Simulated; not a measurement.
**GeH3O+ (triplet): correlated methods under varied settings**

Aim: run GeH3O+ (triplet) at one geometry under a spread of methods and options, and see what each costs and gives.

The runs use an electronic-structure code, Gaussian basis; the settings change from run to run.

22 further runs of the same task are left out: 8 that didn't finish, 14 set aside as unsound or not needed.

**1. What is computed**

The geometry is a PBE0/def2-TZVP stationary point (not a proven minimum) of the parent state, kept for this charge and spin. No spin-orbit coupling is included. The filled d shell of Ge may be among the frozen orbitals whatever the setting's name suggests; the logs give the count.

5 atoms, charge 1, spin multiplicity 3.

Atoms are counted from 1 here; the program's logs count them from 0.

Bond lengths: Ge1–O2 1.786 Å, Ge1–H3 1.557 Å, Ge1–H4 1.546 Å, O2–H5 0.960 Å. Angles: O2–Ge1–H3 109.0°, O2–Ge1–H4 103.7°, H3–Ge1–H4 111.8°, Ge1–O2–H5 112.6°.

**2. CCSD(T) on UHF/6-31G**

File in.yaml:

```yaml
crystal:
  periodic: [false, false, false]
  atoms:
    - {symbol: Ge, position_ang: [-0.035497, -0.014309, 0.323987]}
    - {symbol: O, position_ang: [0.080354, 0.109526, -1.453845]}
    - {symbol: H, position_ang: [0.751050, -1.272631, 0.795719]}
    - {symbol: H, position_ang: [0.619052, 1.292746, 0.826036]}
    - {symbol: H, position_ang: [-0.087378, -0.727459, -1.893356]}
basis:
  gaussian: {orbitals: 6-31G}
total_charge: 1
magnetization: {spin_polarized: true, initial_magnetization: 2}
correlation: {method: ccsd_t, electrons: outside_noble_gas}
accuracy: high
scf: {lower_state_search: off}
```

Command:

```console
$ dft run in.yaml --threads 1 --pin off --events-out ev --progress --plain --max-ram 2393MiB
```

Standard output (excerpt; [...] marks lines left out):

```text
Functional definition: HF
  name "HF"
  cite "Fock, Z. Phys. 61, 126 (1930) doi:10.1007/BF01340294"
  parent pbe
[...]
811 factors; integrals over basis functions are off by at most 4.7e-9 eV
[...]
mean field -58537.19019488 eV, -2151.2020617291 hartree, gradient 2.6e-8 eV, S^2 2.006200; 0 other end points of the search recorded, 0 dependent functions left out
15 core orbitals not correlated: weight in the atoms' cores, before any rotation towards them, 0.878 or more for the frozen orbitals, at most 0.120 for the correlated occupied ones
reference -58537.19019488 eV, -2151.2020617291 hartree; 7, 5 occupied and 22, 24 virtual orbitals, 811 factors
second order -3.46029649 eV of doubles, -0.00000000 eV of singles
cycle   1  -3.85150533 eV  change   -3.9e-1 eV  update   6.1e-2
[...]
cycle  42  -4.20039540 eV  change   9.5e-10 eV  update  4.9e-10
perturbative correction -0.07314977 eV, -0.0026882046 hartree
Total energy: -58541.46374005 eV, -2151.3591116176 hartree
Checks for a lower state left out: stability, starts, cluster_reference, orbital_swaps, neighbouring_geometries, increment
```

It took 1.8 s on 1 thread of Arm Neoverse V2, shared host.

From the report: ⟨S²⟩ of the determinant 2.006 (pure triplet: 2.00); correlation -4.2735 eV; T1 0.087; largest double amplitude 0.04.

**3. BCCD on ROHF/cc-pVDZ**

in.yaml: that of step 2 with these lines changed.

```diff
@@ -9,7 +9,7 @@
 basis:
-  gaussian: {orbitals: 6-31G}
+  gaussian: {orbitals: cc-pVDZ}
 total_charge: 1
-magnetization: {spin_polarized: true, initial_magnetization: 2}
-correlation: {method: ccsd_t, electrons: outside_noble_gas}
-accuracy: high
-scf: {lower_state_search: off}
+magnetization: {spin_polarized: false, initial_magnetization: 2}
+hamiltonian: {pseudopotentials: {relativity: none}}
+correlation: {method: bccd, electrons: outside_noble_gas}
+scf: {omitted_lower_state_checks: [cluster_reference]}
```

Launched as before.

Standard output (excerpt; [...] marks lines left out):

```text
Functional definition: HF
  name "HF"
  cite "Fock, Z. Phys. 61, 126 (1930) doi:10.1007/BF01340294"
  parent pbe
[...]
584 factors; integrals over basis functions are off by at most 1.1e-3 eV
[...]
mean field -58546.63936241 eV, -2151.5493122312 hartree, gradient 3.0e-6 eV, S^2 2.000000; 12 other end points of the search recorded, 0 dependent functions left out
15 core orbitals not correlated: weight in the atoms' cores, before any rotation towards them, 0.948 or more for the frozen orbitals, at most 0.051 for the correlated occupied ones
reference -58546.63936241 eV, -2151.5493122312 hartree; 7, 5 occupied and 34, 36 virtual orbitals, 584 factors
second order -5.94368087 eV of doubles, -0.10085119 eV of singles
cycle   1  -6.67702018 eV  change   -6.3e-1 eV  update   6.2e-2
[...]
cycle  29  -6.97279500 eV  change    2.1e-6 eV  update   4.9e-6
Total energy: -58553.61215741 eV, -2151.8055577212 hartree
Checks for a lower state left out: cluster_reference
```

Run time: 4.1 s. Hardware: 1 thread of Arm Neoverse V2, shared host.

From the report: correlation -6.9728 eV; largest double amplitude 0.04.

**4. HF/cc-pVDZ**

in.yaml: that of step 3 with these lines changed.

```diff
@@ -12,4 +12,3 @@
 magnetization: {spin_polarized: false, initial_magnetization: 2}
-hamiltonian: {pseudopotentials: {relativity: none}}
-correlation: {method: bccd, electrons: outside_noble_gas}
-scf: {omitted_lower_state_checks: [cluster_reference]}
+hamiltonian: {xc: hf}
+output: {orbitals: {seedname: orbitals}}
```

Same command.

Standard output (excerpt; [...] marks lines left out):

```text
Functional definition: HF
  name "HF"
  cite "Fock, Z. Phys. 61, 126 (1930) doi:10.1007/BF01340294"
  parent pbe
[...]
584 factors; integrals over basis functions are off by at most 1.1e-3 eV
[...]
mean field -58546.63936241 eV, -2151.5493122312 hartree, gradient 1.7e-5 eV, S^2 2.000000; 2 other end points of the search recorded, 0 dependent functions left out
reference -58546.63936241 eV, -2151.5493122312 hartree; 22, 20 occupied and 34, 36 virtual orbitals, 584 factors
Total energy: -58546.63936241 eV, -2151.5493122312 hartree
```

It took 1.8 s on 1 thread of Arm Neoverse V2, shared host.

**5. CCSDTQ on UHF/STO-3G**

in.yaml: that of step 4 with these lines changed.

```diff
@@ -9,6 +9,5 @@
 basis:
-  gaussian: {orbitals: cc-pVDZ}
+  gaussian: {orbitals: STO-3G}
 total_charge: 1
-magnetization: {spin_polarized: false, initial_magnetization: 2}
-hamiltonian: {xc: hf}
-output: {orbitals: {seedname: orbitals}}
+magnetization: {spin_polarized: true, initial_magnetization: 2}
+correlation: {method: ccsdtq, electrons: outside_noble_gas}
```

Same command.

Standard output (excerpt; [...] marks lines left out):

```text
Functional definition: HF
  name "HF"
  cite "Fock, Z. Phys. 61, 126 (1930) doi:10.1007/BF01340294"
  parent pbe
[...]
364 factors; integrals over basis functions are off by at most 5.3e-8 eV
[...]
mean field -57880.10285675 eV, -2127.0545474429 hartree, gradient 2.3e-6 eV, S^2 2.004755; 5 other end points of the search recorded, 0 dependent functions left out
15 core orbitals not correlated, not the lowest: weight in the atoms' cores, before any rotation towards them, 0.521 or more for the frozen orbitals, at most 0.461 for the correlated occupied ones
reference -57880.10285675 eV, -2127.0545474429 hartree; 7, 5 occupied and 4, 6 virtual orbitals, 364 factors
second order -1.30771398 eV of doubles, -0.00000000 eV of singles
cycle   1  -1.67631024 eV  change   -3.7e-1 eV  update   5.4e-2
[...]
cycle  26  -1.95031770 eV  change   -9.6e-7 eV  update   1.2e-6
Total energy: -57882.05317445 eV, -2127.1262202962 hartree
```

Run time: 12 s. Hardware: 1 thread of Arm Neoverse V2, shared host.

From the report: ⟨S²⟩ of the determinant 2.005 (pure triplet: 2.00); correlation -1.9503 eV; T1 0.018; largest double amplitude 0.05.

**6. CASCI(4,4)/STO-3G**

in.yaml: that of step 5 with these lines changed.

```diff
@@ -9,5 +9,6 @@
 basis:
-  gaussian: {orbitals: STO-3G}
+  gaussian: {orbitals: STO-3G, point_charges: [{charge: 1.00, position_ang: [4.814, -0.558, 0.717]}]}
 total_charge: 1
-magnetization: {spin_polarized: true, initial_magnetization: 2}
-correlation: {method: ccsdtq, electrons: outside_noble_gas}
+magnetization: {spin_polarized: false, initial_magnetization: 2}
+correlation: {active_space: {window: {electrons: 4, orbitals: 4}, fixed_orbitals: true}}
+output: {forces: true}
```

Same command.

Standard output (excerpt; [...] marks lines left out):

```text
Functional definition: HF
  name "HF"
  cite "Fock, Z. Phys. 61, 126 (1930) doi:10.1007/BF01340294"
  parent pbe
[...]
290 factors; integrals over basis functions are off by at most 4.7e-5 eV
[...]
mean field -57877.27815654 eV, -2126.9507416247 hartree, gradient 1.5e-6 eV, S^2 2.000000; 4 other end points of the search recorded, 0 dependent functions left out
reference -57877.27815654 eV, -2126.9507416247 hartree; 22, 20 occupied and 4, 6 virtual orbitals, 290 factors
state -57877.28431274 eV, -2126.9509678610 hartree
[...]
Total energy: -57877.28431274 eV, -2126.9509678610 hartree
Atom 0 at    -0.035497    -0.014309     0.323987 Å, force     0.642315     0.423779     5.803027 eV/Å
Atom 1 at     0.080354     0.109526    -1.453845 Å, force     1.329764     2.301151    -1.320607 eV/Å
Atom 2 at     0.751050    -1.272631     0.795719 Å, force    -0.806584     1.646262    -1.293073 eV/Å
Atom 3 at     0.619052     1.292746     0.826036 Å, force    -0.783421    -1.599810    -0.896191 eV/Å
Atom 4 at    -0.087378    -0.727459    -1.893356 Å, force    -0.886887    -2.741916    -2.428772 eV/Å
Dipole moment:    -0.155423    -0.335069    -0.635991 e Å
```

Run time: 0.36 s. Hardware: 1 thread of Arm Neoverse V2, shared host.

From the report: 36 determinants; active occupations 2.00, 1.00, 1.00, 0.00.

**7. CCSD on UHF/cc-pVDZ**

File in.yaml:

```yaml
crystal:
  periodic: [false, false, false]
  atoms:
    - {symbol: Ge, position_ang: [-0.035497, -0.014309, 0.323987]}
    - {symbol: O, position_ang: [0.080354, 0.109526, -1.453845]}
    - {symbol: H, position_ang: [0.751050, -1.272631, 0.795719]}
    - {symbol: H, position_ang: [0.619052, 1.292746, 0.826036]}
    - {symbol: H, position_ang: [-0.087378, -0.727459, -1.893356]}
basis:
  gaussian: {orbitals: cc-pVDZ}
total_charge: 1
magnetization: {spin_polarized: true, initial_magnetization: 2}
hamiltonian: {pseudopotentials: {relativity: none}}
correlation: {method: ccsd, electrons: outside_noble_gas}
scf: {lower_state_search: light}
output: {forces: true}
```

Launched as before.

Standard output (excerpt; [...] marks lines left out):

```text
Functional definition: HF
  name "HF"
  cite "Fock, Z. Phys. 61, 126 (1930) doi:10.1007/BF01340294"
  parent pbe
[...]
584 factors; integrals over basis functions are off by at most 1.1e-3 eV
[...]
mean field -58546.79323338 eV, -2151.5549668851 hartree, gradient 2.2e-6 eV, S^2 2.009094; 8 other end points of the search recorded, 0 dependent functions left out
determinant -58546.79323338 eV, -2151.5549668851 hartree, with singles and doubles -58553.59446303 eV, -2151.8049074645 hartree
determinant -58545.97713887 eV, -2151.5249759648 hartree, with singles and doubles -58553.01140272 eV, -2151.7834803932 hartree
15 core orbitals not correlated: weight in the atoms' cores, before any rotation towards them, 0.940 or more for the frozen orbitals, at most 0.059 for the correlated occupied ones
reference -58546.79323338 eV, -2151.5549668851 hartree; 7, 5 occupied and 34, 36 virtual orbitals, 584 factors
second order -5.89645135 eV of doubles, -0.00000000 eV of singles
cycle   1  -6.80316358 eV  change   -1.9e-3 eV  update   1.1e-2
[...]
cycle  21  -6.85774966 eV  change    1.4e-6 eV  update   3.2e-7
[...]
Total energy: -58553.65098305 eV, -2151.8069845369 hartree
Atom 0 at    -0.035497    -0.014309     0.323987 Å, force    -1.130087     0.611654     5.176691 eV/Å
Atom 1 at     0.080354     0.109526    -1.453845 Å, force     1.609449     0.609889    -3.134222 eV/Å
Atom 2 at     0.751050    -1.272631     0.795719 Å, force     0.505881    -0.166160    -0.566902 eV/Å
Atom 3 at     0.619052     1.292746     0.826036 Å, force    -0.128226     0.016437    -0.076893 eV/Å
Atom 4 at    -0.087378    -0.727459    -1.893356 Å, force    -0.857017    -1.071820    -1.398674 eV/Å
Dipole moment:    -0.004893    -0.335479    -0.438626 e Å
```

It took 16 s on 1 thread of Arm Neoverse V2, shared host.

From the report: ⟨S²⟩ of the determinant 2.009 (pure triplet: 2.00); correlation -6.8577 eV; T1 0.073; largest double amplitude 0.04.

**8. The runs in one table**

```tsv
level	correlated	functions	energy (eV)	time
CCSD(T) on UHF/6-31G	outside noble gas	44	-58541.4637	1.8 s
BCCD on ROHF/cc-pVDZ	outside noble gas	56	-58553.6122	4.1 s
HF/cc-pVDZ		56	-58546.6394	1.8 s
CCSDTQ on UHF/STO-3G	outside noble gas	26	-57882.0532	12 s
CASCI(4,4)/STO-3G (beside a point charge)		26	-57877.2843	0.36 s
CCSD on UHF/cc-pVDZ	outside noble gas	56	-58553.6510	16 s
```

**9. Summary of results**

| quantity | value |
| --- | --- |
| runs | 6 |
| quickest | CASCI(4,4)/STO-3G (beside a point charge), 0.36 s |
| slowest | CCSD on UHF/cc-pVDZ, 16 s |

What this shows: Total energies in different bases, with other cores or another treatment of relativity can't be set against each other. CCSD on UHF/cc-pVDZ took 43 times as long as CASCI(4,4)/STO-3G (beside a point charge); the jobs differ in more than the method.
